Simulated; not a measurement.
# interstitial Li in Si: molecular dynamics

The plan is to see whether the interstitial stays in its void or moves on. The start is relaxed first. Runs: 170 steps of 1 fs under a Langevin thermostat at 900 K; 270 steps of 1 fs under a Nosé-Hoover thermostat at 1260 K. The host cell (Fd-3m) has 16 atoms, cell charge +1; the extra atom is the last.

All numbers below are computed with an electronic-structure code (DFT PBE, plane waves, PAW, scalar-relativistic, no spin polarisation).

**1. Starting point**

The cell holds 17 atoms (LiSi16): a = 7.680 Å, b = 7.680 Å, c = 7.680 Å, α = 60.00°, β = 60.00°, γ = 60.00°.

As a file:

```
CELL_PARAMETERS angstrom
0.00000 5.43070 5.43070
5.43070 0.00000 5.43070
5.43070 5.43070 0.00000
ATOMIC_POSITIONS crystal
Si 0.00000 0.00000 0.00000
Si 0.12500 0.12500 0.12500
Si 0.00000 0.00000 0.50000
Si 0.12500 0.12500 0.62500
Si 0.00000 0.50000 0.00000
Si 0.12500 0.62500 0.12500
Si 0.00000 0.50000 0.50000
Si 0.12500 0.62500 0.62500
Si 0.50000 0.00000 0.00000
Si 0.62500 0.12500 0.12500
Si 0.50000 0.00000 0.50000
Si 0.62500 0.12500 0.62500
Si 0.50000 0.50000 0.00000
Si 0.62500 0.62500 0.12500
Si 0.50000 0.50000 0.50000
Si 0.62500 0.62500 0.62500
Li 0.55818 0.32596 0.81206
```

**2. Relaxing the start**

The input, input.yaml:

```yaml
accuracy: low
crystal:
  lattice:
    - [0.0, 5.4307, 5.4307]
    - [5.4307, 0.0, 5.4307]
    - [5.4307, 5.4307, 0.0]
  atoms:
    - { symbol: Si, position: [0.0, 0.0, 0.0] }
    - { symbol: Si, position: [0.125, 0.125, 0.125] }
    - { symbol: Si, position: [0.0, 0.0, 0.5] }
    - { symbol: Si, position: [0.125, 0.125, 0.625] }
    - { symbol: Si, position: [0.0, 0.5, 0.0] }
    - { symbol: Si, position: [0.125, 0.625, 0.125] }
    - { symbol: Si, position: [0.0, 0.5, 0.5] }
    - { symbol: Si, position: [0.125, 0.625, 0.625] }
    - { symbol: Si, position: [0.5, 0.0, 0.0] }
    - { symbol: Si, position: [0.625, 0.125, 0.125] }
    - { symbol: Si, position: [0.5, 0.0, 0.5] }
    - { symbol: Si, position: [0.625, 0.125, 0.625] }
    - { symbol: Si, position: [0.5, 0.5, 0.0] }
    - { symbol: Si, position: [0.625, 0.625, 0.125] }
    - { symbol: Si, position: [0.5, 0.5, 0.5] }
    - { symbol: Si, position: [0.625, 0.625, 0.625] }
    - { symbol: Li, position: [0.558181, 0.3259593, 0.812057] }
total_charge: 1
basis:
  ecutwfc: 420.0
kpoints:
  mp_grid: { grid: [2, 2, 2] }
hamiltonian:
  xc: pbe
scf:
  occupations: { method: fermi_dirac, width: 0.02 }
  lower_state_search: "off"
relax:
  f_tol: 0.08
  max_steps: 25
  adjacent_minimum: "off"
```

The run is started by

```
$ dft run input.yaml --threads 1 --pin off --max-ram 3072MiB --backend cpu --events-out ev --progress --plain --runs-dir out
```

The log of the run, shortened:

```text
Warning: RAYON_NUM_THREADS=1 ignored (pool sized by the plan → 1); use --threads N
[...]
Pseudopotentials: kind: paw
Pseudopotential: Si, paw, valence charge 4, recommended cutoff 420 eV (normal), Si.paw
Pseudopotential: Li, paw, valence charge 3, recommended cutoff 420 eV (normal), Li.paw
Functional definition: PBE
[...]
Crystal: 17 atoms, lattice volume = 320.330 Å³
Basis set: ecut = 420 eV, 6231 PW (Γ), exchange–correlation on 108×108×108 points (8 copies of the dense FFT grid, shifted against one another)
Bands: 50, of which v1, the nominal top of the filled ones, is band 33 counted from 1 (32 counted from 0)
Symmetry: 1 space group operations
Space group: P1 (ITA 1), of the structure as read, at distance tolerance 6.8e-5 Å
k-points: 8
[...]
SCF iter   1: F=—  HF=-10381.892724 eV  |F-HF|=—  |Δ(HF+E_count)|=         —  Δρ=4.91e-3  dr2=1.65e-1  ethr=1.77e-3  ⟨swp⟩=10.0  Hψ=2323  notcnv=0  defer=18
[...]
relax step   1: F+E_penalty+E_count = -10381.84866436 eV  Δ(F+E_penalty+E_count) = +0.000e0 eV  max|allowed force component| = 1.679e0 eV/Å  Δτ_max = 0.0000 Å  (6 SCF iters, dr2 threshold 1.00e-4 eV, accepted)
[...]
relax step   4: F+E_penalty+E_count = -10382.36398497 eV  Δ(F+E_penalty+E_count) = -7.517e-2 eV  max|allowed force component| = 3.323e-1 eV/Å  Δτ_max = 0.2000 Å  (7 SCF iters, accepted)
[...]
relax step   5: F+E_penalty+E_count = -10382.49728767 eV  Δ(F+E_penalty+E_count) = -1.333e-1 eV  max|allowed force component| = 4.198e-1 eV/Å  Δτ_max = 0.1952 Å  (5 SCF iters, dr2 threshold 6.90e-6 eV, accepted)
```

**3. More of the same log: start relaxed**

The log, continued:

```text
SCF iter   1: F=—  HF=-10382.666085 eV  |F-HF|=—  |Δ(HF+E_count)|=         —  Δρ=3.87e-3  dr2=7.40e-2  ethr=1.18e-3  ⟨swp⟩=4.0  Hψ=1025  notcnv=0  defer=68
preconditioner: auto → Resta (q_TF=auto, 2.097 Å⁻¹)  ε∞=5.3  [insulator: Δε(μ)=0.495 eV  Ē_g=7.968 eV  σ=0.020 eV  W_gap=1.00  n_scr=58 (ndim 8)  ℏωp=16.6 eV  f_vac=0.000  D(μ)=0.00/eV (n_scr^D=0)  ε∞_Penn≈5.3]
SCF iter   2: F=—  HF=-10382.654752 eV  |F-HF|=—  |Δ(HF+E_count)|=   1.13e-2  Δρ=2.07e-3  dr2=1.86e-2  ethr=1.12e-4  ⟨swp⟩=2.1  Hψ=516  notcnv=0  defer=70
SCF iter   3: F=—  HF=-10382.651540 eV  |F-HF|=—  |Δ(HF+E_count)|=   3.21e-3  Δρ=2.90e-4  dr2=3.66e-4  ethr=2.82e-5  ⟨swp⟩=2.9  Hψ=674  notcnv=0  defer=70
SCF iter   4: F=-10382.651518 eV  HF=-10382.651515 eV  |F-HF|=2.21e-6  |Δ(HF+E_count)|=   2.48e-5  Δρ=6.64e-5  dr2=2.14e-5  ethr=1.52e-7  ⟨swp⟩=3.0  Hψ=1278  notcnv=0
SCF 6 converged in 4 iterations: F = -10382.651518 eV  dr2 = 2.14e-5
relax step   6: F+E_penalty+E_count = -10382.65151765 eV  Δ(F+E_penalty+E_count) = -1.542e-1 eV  max|allowed force component| = 3.674e-1 eV/Å  Δτ_max = 0.1946 Å  (4 SCF iters, dr2 threshold 1.00e-4 eV, accepted)
SCF iter   1: F=—  HF=-10382.795513 eV  |F-HF|=—  |Δ(HF+E_count)|=         —  Δρ=4.00e-3  dr2=7.98e-2  ethr=1.19e-3  ⟨swp⟩=4.1  Hψ=1043  notcnv=0  defer=69
preconditioner: auto → Resta (q_TF=auto, 2.097 Å⁻¹)  ε∞=5.3  [insulator: Δε(μ)=0.602 eV  Ē_g=7.973 eV  σ=0.020 eV  W_gap=1.00  n_scr=58 (ndim 8)  ℏωp=16.6 eV  f_vac=0.000  D(μ)=0.00/eV (n_scr^D=0)  ε∞_Penn≈5.3]
SCF iter   2: F=—  HF=-10382.782545 eV  |F-HF|=—  |Δ(HF+E_count)|=   1.30e-2  Δρ=2.15e-3  dr2=2.04e-2  ethr=1.21e-4  ⟨swp⟩=2.4  Hψ=515  notcnv=0  defer=70
SCF iter   3: F=—  HF=-10382.778771 eV  |F-HF|=—  |Δ(HF+E_count)|=   3.77e-3  Δρ=2.96e-4  dr2=3.56e-4  ethr=3.08e-5  ⟨swp⟩=3.0  Hψ=710  notcnv=0  defer=70
SCF iter   4: F=-10382.778753 eV  HF=-10382.778752 eV  |F-HF|=8.53e-7  |Δ(HF+E_count)|=   1.88e-5  Δρ=6.10e-5  dr2=1.91e-5  ethr=1.52e-7  ⟨swp⟩=3.0  Hψ=1282  notcnv=0
SCF 7 converged in 4 iterations: F = -10382.778753 eV  dr2 = 1.91e-5
relax step   7: F+E_penalty+E_count = -10382.77875316 eV  Δ(F+E_penalty+E_count) = -1.272e-1 eV  max|allowed force component| = 2.406e-1 eV/Å  Δτ_max = 0.1904 Å  (4 SCF iters, dr2 threshold 1.00e-4 eV, accepted)
SCF iter   1: F=—  HF=-10382.885034 eV  |F-HF|=—  |Δ(HF+E_count)|=         —  Δρ=6.83e-3  dr2=1.38e-1  ethr=2.79e-3  ⟨swp⟩=3.5  Hψ=1061  notcnv=0  defer=67
preconditioner: auto → Resta (q_TF=auto, 2.097 Å⁻¹)  ε∞=5.3  [insulator: Δε(μ)=0.627 eV  Ē_g=7.983 eV  σ=0.020 eV  W_gap=1.00  n_scr=58 (ndim 8)  ℏωp=16.6 eV  f_vac=0.000  D(μ)=0.00/eV (n_scr^D=0)  ε∞_Penn≈5.3]
SCF iter   2: F=—  HF=-10382.870435 eV  |F-HF|=—  |Δ(HF+E_count)|=   1.46e-2  Δρ=3.86e-3  dr2=4.05e-2  ethr=2.10e-4  ⟨swp⟩=1.9  Hψ=495  notcnv=0  defer=67
SCF iter   3: F=—  HF=-10382.866154 eV  |F-HF|=—  |Δ(HF+E_count)|=   4.28e-3  Δρ=3.41e-4  dr2=4.30e-4  ethr=6.13e-5  ⟨swp⟩=3.1  Hψ=591  notcnv=0  defer=67
SCF iter   4: F=—  HF=-10382.866163 eV  |F-HF|=—  |Δ(HF+E_count)|=   8.41e-6  Δρ=8.26e-5  dr2=3.57e-5  ethr=6.51e-7  ⟨swp⟩=2.0  Hψ=556  notcnv=0  defer=67
SCF iter   5: F=-10382.866170 eV  HF=-10382.866170 eV  |F-HF|=9.28e-7  |Δ(HF+E_count)|=   6.95e-6  Δρ=2.46e-5  dr2=2.77e-6  ethr=3.76e-8  ⟨swp⟩=4.0  Hψ=1186  notcnv=0
SCF 8 converged in 5 iterations: F = -10382.866170 eV  dr2 = 2.77e-6
relax step   8: F+E_penalty+E_count = -10382.86617046 eV  Δ(F+E_penalty+E_count) = -8.742e-2 eV  max|allowed force component| = 4.955e-2 eV/Å  Δτ_max = 0.2000 Å  (5 SCF iters, dr2 threshold 2.48e-5 eV, accepted)
iter 1 solved again at ethr=4.21e-9 eV; its pass at ethr=3.10e-3 eV (dr2=2.78e-6 eV) is discarded
SCF iter   1: F=—  HF=-10382.866163 eV  |F-HF|=—  |Δ(HF+E_count)|=         —  Δρ=2.47e-5  dr2=2.78e-6  ethr=4.21e-9  ⟨swp⟩=1.0  Hψ=992  notcnv=0  defer=67
preconditioner: auto → Resta (q_TF=auto, 2.097 Å⁻¹)  ε∞=5.3  [insulator: Δε(μ)=0.635 eV  Ē_g=7.983 eV  σ=0.020 eV  W_gap=1.00  n_scr=58 (ndim 8)  ℏωp=16.6 eV  f_vac=0.000  D(μ)=0.00/eV (n_scr^D=0)  ε∞_Penn≈5.3]
SCF iter   2: F=—  HF=-10382.866170 eV  |F-HF|=—  |Δ(HF+E_count)|=   6.93e-6  Δρ=1.57e-5  dr2=1.08e-6  ethr=4.21e-9  ⟨swp⟩=1.9  Hψ=561  notcnv=0  defer=67
SCF iter   3: F=-10382.866171 eV  HF=-10382.866171 eV  |F-HF|=2.67e-8  |Δ(HF+E_count)|=   7.82e-7  Δρ=3.00e-6  dr2=5.50e-8  ethr=1.52e-10  ⟨swp⟩=3.0  Hψ=1360  notcnv=0
SCF 9 converged in 3 iterations: F = -10382.866171 eV  dr2 = 5.50e-8
relax step   9: F+E_penalty+E_count = -10382.86617115 eV  Δ(F+E_penalty+E_count) = -6.974e-7 eV  max|allowed force component| = 4.925e-2 eV/Å  Δτ_max = 0.0000 Å  (3 SCF iters, accepted)
SCF converged after 3 iterations
Free energy (F): -10382.866171 eV
Harris-Foulkes:  -10382.866171 eV  (|F-HF|=2.67e-8)
Internal energy: -10382.866171 eV  (E = F + TS)
E sigma→0 (E₀):  -10382.866171 eV
Entropy (-TS):   -0.000000 eV (-0.000 meV/atom)
Fermi energy:    6.786645 eV
--- Per-component energies (eV) ---
  E_band       = 9.464978
  E_kinetic    = 667.370518
  E_local      = -557.337582  (includes V_loc(G=0)·N_el)
  E_nonlocal   = 379.409206
  E_hartree    = 163.890395
  E_xc         = -887.776785
  E_vxc        = -754.338037  (∫ρ·V_xc dr)
  E_paw        = -8226.618570  (= ΣΔE_a)
  E_vpaw       = -53.419808  (= ΣTr[D̂ρ^β])
  E_aug_tail   = 0.000113  (compensation charges beyond the density's cutoff)
  E_ewald      = -1921.803467
  E_smearing   = -0.000000  (= −TS)
  E_closure    = -0.000000  (closes the sum)
  E_deformation_potential = 13.080816  (in the stress; not in F)
  Σ components = -10382.866171   (vs F -10382.866171, Δ=0.00e0)
--- Forces (eV/Å), atoms counted from 1 ---
  atom   1  Si    -0.01194465     0.00586373     0.01165351
  atom   2  Si     0.00193956    -0.00214735     0.00122555
  atom   3  Si    -0.00582206     0.01262381     0.01237141
  atom   4  Si    -0.01377804     0.01358334     0.01379313
  atom   5  Si     0.01616360    -0.01617944    -0.01668902
  atom   6  Si    -0.00219421    -0.00028211    -0.00055694
  atom   7  Si    -0.01043975     0.01040000     0.00623414
  atom   8  Si     0.00082233     0.00194472    -0.00130319
  atom   9  Si     0.00169445    -0.00065978     0.01426605
  atom  10  Si    -0.00535360    -0.00578209     0.00792531
  atom  11  Si    -0.01915632     0.01865654     0.01736408
  atom  12  Si     0.00397614     0.00526408     0.00696494
  atom  13  Si    -0.01939086    -0.00524656    -0.00362186
  atom  14  Si     0.01748339    -0.01834852    -0.01936753
  atom  15  Si     0.00441523     0.01725726    -0.00177057
  atom  16  Si    -0.00763667     0.00852339    -0.00924014
  atom  17  Li     0.04925703    -0.04550649    -0.03928501
  max |Σ_I F_I| component: 3.61e-5 eV/Å
--- Relaxed structure (9 steps of the walk, 9 accepted, 0 SCFs on fresh bases) ---
  F+E_penalty+E_count = -10382.86617115 eV   max|allowed force component| = 4.925e-2 eV/Å
  atoms:
    - { symbol: Si, position: [0.009330119001076687, -0.001872086078278596, -0.004288531436699935] }
    - { symbol: Si, position: [0.13492118882891596, 0.1187339357608223, 0.12341477530159944] }
    - { symbol: Si, position: [0.009334865861480602, -0.001868409835105755, 0.4973141748309148] }
    - { symbol: Si, position: [0.1301810695135585, 0.12397829838379154, 0.6231690492836439] }
    - { symbol: Si, position: [0.009353172098111179, 0.49758932286952173, -0.003237467008804451] }
    - { symbol: Si, position: [0.1348669603439055, 0.6242297362606801, 0.12342962334468593] }
    - { symbol: Si, position: [0.009305337481717024, 0.4965146874674229, 0.49732996468164475] }
    - { symbol: Si, position: [0.1348878118909701, 0.6242331446978562, 0.6179306335871408] }
    - { symbol: Si, position: [0.5137516342989606, -0.011597735064054926, -0.0008228143104145325] }
    - { symbol: Si, position: [0.6356196898104456, 0.12023241345383773, 0.12524464936877167] }
    - { symbol: Si, position: [0.5026909310767584, -8.257365913078019e-5, 0.4989627811724875] }
    - { symbol: Si, position: [0.6356299219842968, 0.12024446215750573, 0.6194167582970976] }
    - { symbol: Si, position: [0.5136858187026745, 0.500021376971816, -0.0008481439722732853] }
    - { symbol: Si, position: [0.6412689305764265, 0.6202608939041745, 0.11947997157279011] }
    - { symbol: Si, position: [0.5137107426155803, 0.5000207047417435, 0.4876257312951302] }
    - { symbol: Si, position: [0.6355820568652011, 0.6262024076593944, 0.619358401296432] }
    - { symbol: Li, position: [0.39406074904992106, 0.36911872030800374, 0.8685774426958527] }
```

Run time: 42 s. Hardware: 1 thread of Arm Neoverse V2, shared host; peak memory 0.55 GiB.

The steps of the relaxation:

| step | energy from step 1 (eV/cell) | largest force component (eV/Å) |
| --- | --- | --- |
| 1 | 0.0000 | 1.6792 |
| 2 | -0.3581 | 0.6001 |
| 3 | -0.4402 | 0.1019 |
| 4 | -0.5153 | 0.3323 |
| 5 | -0.6486 | 0.4198 |
| 6 | -0.8029 | 0.3674 |
| 7 | -0.9301 | 0.2406 |
| 8 | -1.0175 | 0.0495 |
| 9 | -1.0175 | 0.0493 |

Step 1 is the start. Step 9 solves the same geometry again.

Largest move: Li17, 1.03 Å.

**4. Run 1**

170 steps of 1 fs under a Langevin thermostat at 900 K, from the relaxed start.

The input, input.yaml:

```yaml
accuracy: low
crystal:
  lattice:
    - [0.0, 5.4307, 5.4307]
    - [5.4307, 0.0, 5.4307]
    - [5.4307, 5.4307, 0.0]
  atoms:
    - { symbol: Si, position: [0.00933012, -0.00187209, -0.00428853] }
    - { symbol: Si, position: [0.13492119, 0.11873394, 0.12341478] }
    - { symbol: Si, position: [0.00933487, -0.00186841, 0.49731417] }
    - { symbol: Si, position: [0.13018107, 0.1239783, 0.62316905] }
    - { symbol: Si, position: [0.00935317, 0.49758932, -0.00323747] }
    - { symbol: Si, position: [0.13486696, 0.62422974, 0.12342962] }
    - { symbol: Si, position: [0.00930534, 0.49651469, 0.49732996] }
    - { symbol: Si, position: [0.13488781, 0.62423314, 0.61793063] }
    - { symbol: Si, position: [0.51375163, -0.01159774, -0.00082281] }
    - { symbol: Si, position: [0.63561969, 0.12023241, 0.12524465] }
    - { symbol: Si, position: [0.50269093, -8.257e-05, 0.49896278] }
    - { symbol: Si, position: [0.63562992, 0.12024446, 0.61941676] }
    - { symbol: Si, position: [0.51368582, 0.50002138, -0.00084814] }
    - { symbol: Si, position: [0.64126893, 0.62026089, 0.11947997] }
    - { symbol: Si, position: [0.51371074, 0.5000207, 0.48762573] }
    - { symbol: Si, position: [0.63558206, 0.62620241, 0.6193584] }
    - { symbol: Li, position: [0.39406075, 0.36911872, 0.86857744] }
total_charge: 1
basis:
  ecutwfc: 420.0
kpoints:
  mp_grid: { grid: [2, 2, 2] }
hamiltonian:
  xc: pbe
scf:
  occupations: { method: fermi_dirac, width: 0.02 }
  lower_state_search: "off"
md:
  timestep: 1
  n_steps: 170
  ensemble: nvt_langevin
  temperature: 900.0
  initial_velocities: maxwell_boltzmann
  seed: 727250
  friction: 0.01
```

The run is started by

```
$ dft run input.yaml --threads 1 --pin off --max-ram 3072MiB --backend cpu --events-out ev --progress --plain --runs-dir out
```

The log of the run, shortened:

```text
Warning: md: disabling space-group detection — thermal motion breaks the input geometry's symmetry, so no spatial operation reduces the k-mesh or symmetrises the density; time reversal is kept, so that k and −k are solved as one point where they differ and the mesh holds both, and exact [...]
Warning: RAYON_NUM_THREADS=1 ignored (pool sized by the plan → 1); use --threads N
[...]
[... 3 set-up lines as earlier in the session ...]
[...]
md step     6: t =     6.00 fs  T =   769.9 K  F+E_penalty+E_count = -10382.58095735 eV  E_kin = 1.691778 eV  (4 SCF iters)
[...]
md step    12: t =    12.00 fs  T =   638.3 K  F+E_penalty+E_count = -10381.98259623 eV  E_kin = 1.402587 eV  (4 SCF iters)
[...]
md step    18: t =    18.00 fs  T =   505.7 K  F+E_penalty+E_count = -10381.47539011 eV  E_kin = 1.111270 eV  (4 SCF iters)
[...]
md step    22: t =    22.00 fs  T =   384.8 K  F+E_penalty+E_count = -10381.34096249 eV  E_kin = 0.845483 eV  (4 SCF iters)
md step    23: t =    23.00 fs  T =   361.6 K  F+E_penalty+E_count = -10381.33606280 eV  E_kin = 0.794484 eV  (4 SCF iters)
```

**5. More of the same log: dynamics from the start**

The log, continued, shortened:

```text
md step    24: t =    24.00 fs  T =   369.1 K  F+E_penalty+E_count = -10381.34298459 eV  E_kin = 0.810976 eV  (4 SCF iters)
[...]
md step    37: t =    37.00 fs  T =   559.7 K  F+E_penalty+E_count = -10381.46928816 eV  E_kin = 1.229875 eV  (4 SCF iters)
[...]
md step    50: t =    50.00 fs  T =   514.9 K  F+E_penalty+E_count = -10381.50667272 eV  E_kin = 1.131409 eV  (6 SCF iters)
[...]
  atom   4  Si    -0.19871351    -0.61610158    -0.51513843
  atom   5  Si     0.37157012    -1.02672890    -0.98496635
  atom   6  Si    -0.67106393     0.72684881    -0.19260329
  atom   7  Si    -0.02585752    -0.34113765     0.76562266
  atom   8  Si     0.67991109    -0.65484454    -1.30385448
[...]
--- Band table (eV; the first three rows and the last of 8) ---
[...]
--- MD trajectory: 170 steps, t = 0.0 → 170.0 fs ---
  final state: T = 981.2 K   F+E_penalty+E_count = -10381.28666362 eV   E_kin = 2.156013 eV
```

Run time: 12 min. Hardware: 1 thread of Arm Neoverse V2, shared host; peak memory 0.66 GiB.

**6. What the atoms did**

The trajectory, every 9 steps (energies from step 0); msd is the mean square displacement from the start, the centre of mass held:

| time (fs) | T (K) | potential energy change (meV/atom) | msd Li (Å²) | msd Si (Å²) |
| --- | --- | --- | --- | --- |
| 0.0 | 847 | 0.0 | 0.000 | 0.000 |
| 9.0 | 634 | 33.7 | 0.013 | 0.005 |
| 18.0 | 506 | 81.8 | 0.038 | 0.018 |
| 27.0 | 407 | 87.2 | 0.042 | 0.027 |
| 36.0 | 572 | 81.9 | 0.074 | 0.034 |
| 45.0 | 391 | 84.5 | 0.105 | 0.039 |
| 54.0 | 580 | 70.5 | 0.080 | 0.041 |
| 63.0 | 706 | 57.2 | 0.053 | 0.039 |
| 72.0 | 631 | 72.6 | 0.064 | 0.041 |
| 81.0 | 545 | 80.5 | 0.056 | 0.044 |
| 90.0 | 575 | 77.9 | 0.033 | 0.048 |
| 99.0 | 657 | 81.8 | 0.010 | 0.050 |
| 108.0 | 729 | 82.2 | 0.014 | 0.053 |
| 117.0 | 775 | 101.3 | 0.072 | 0.057 |
| 126.0 | 586 | 119.0 | 0.120 | 0.059 |
| 135.0 | 792 | 98.9 | 0.120 | 0.055 |
| 144.0 | 999 | 101.1 | 0.126 | 0.052 |
| 153.0 | 771 | 119.9 | 0.092 | 0.049 |
| 162.0 | 776 | 110.4 | 0.043 | 0.044 |
| 170.0 | 981 | 92.9 | 0.015 | 0.040 |

time (fs), T (K) and a bar:
```
      0.0        847 #######################
      7.0        698 ################
     15.0        513 ######
     22.0        385 
     30.0        452 ###
     37.0        560 #########
     44.0        410 #
     52.0        572 #########
     59.0        678 ###############
     67.0        692 ###############
     74.0        564 #########
     81.0        545 ########
     89.0        603 ###########
     96.0        655 ##############
    103.0        621 ############
    111.0        795 #####################
    118.0        701 ################
    126.0        586 ##########
    133.0        773 ####################
    140.0        922 ###########################
    148.0        771 ###################
    155.0        772 ###################
    163.0        818 ######################
    170.0        981 ##############################
```

Pair distribution over the second half of the run:

| r (Å) | g Si–Si | g Si–Li |
| --- | --- | --- |
| 0.68 | 0.00 | 0.00 |
| 0.84 | 0.00 | 0.00 |
| 1.00 | 0.00 | 0.00 |
| 1.16 | 0.00 | 0.00 |
| 1.32 | 0.00 | 0.00 |
| 1.48 | 0.00 | 0.00 |
| 1.64 | 0.00 | 0.00 |
| 1.80 | 0.00 | 0.00 |
| 1.96 | 0.00 | 0.00 |
| 2.12 | 0.29 | 0.17 |
| 2.28 | 3.66 | 2.31 |
| 2.44 | 3.19 | 5.09 |
| 2.60 | 0.47 | 2.83 |
| 2.76 | 0.00 | 2.44 |
| 2.92 | 0.00 | 0.95 |
| 3.08 | 0.00 | 0.74 |

First peaks of g(r) (not always the tallest), and, where a minimum follows, the mean number of second-named atoms round a first-named one up to the next minimum:

| pair | peak (Å) | height | minimum (Å) | neighbours |
| --- | --- | --- | --- | --- |
| Si–Si | 2.36 | 4.6 | 2.76 | 4.0 |
| Si–Li | 2.44 | 5.1 | - | - |

Maxima of the velocity power spectrum (cm⁻¹, relative height; resolution about 390 cm⁻¹): 390 (100).

[end of part 1 of 2]
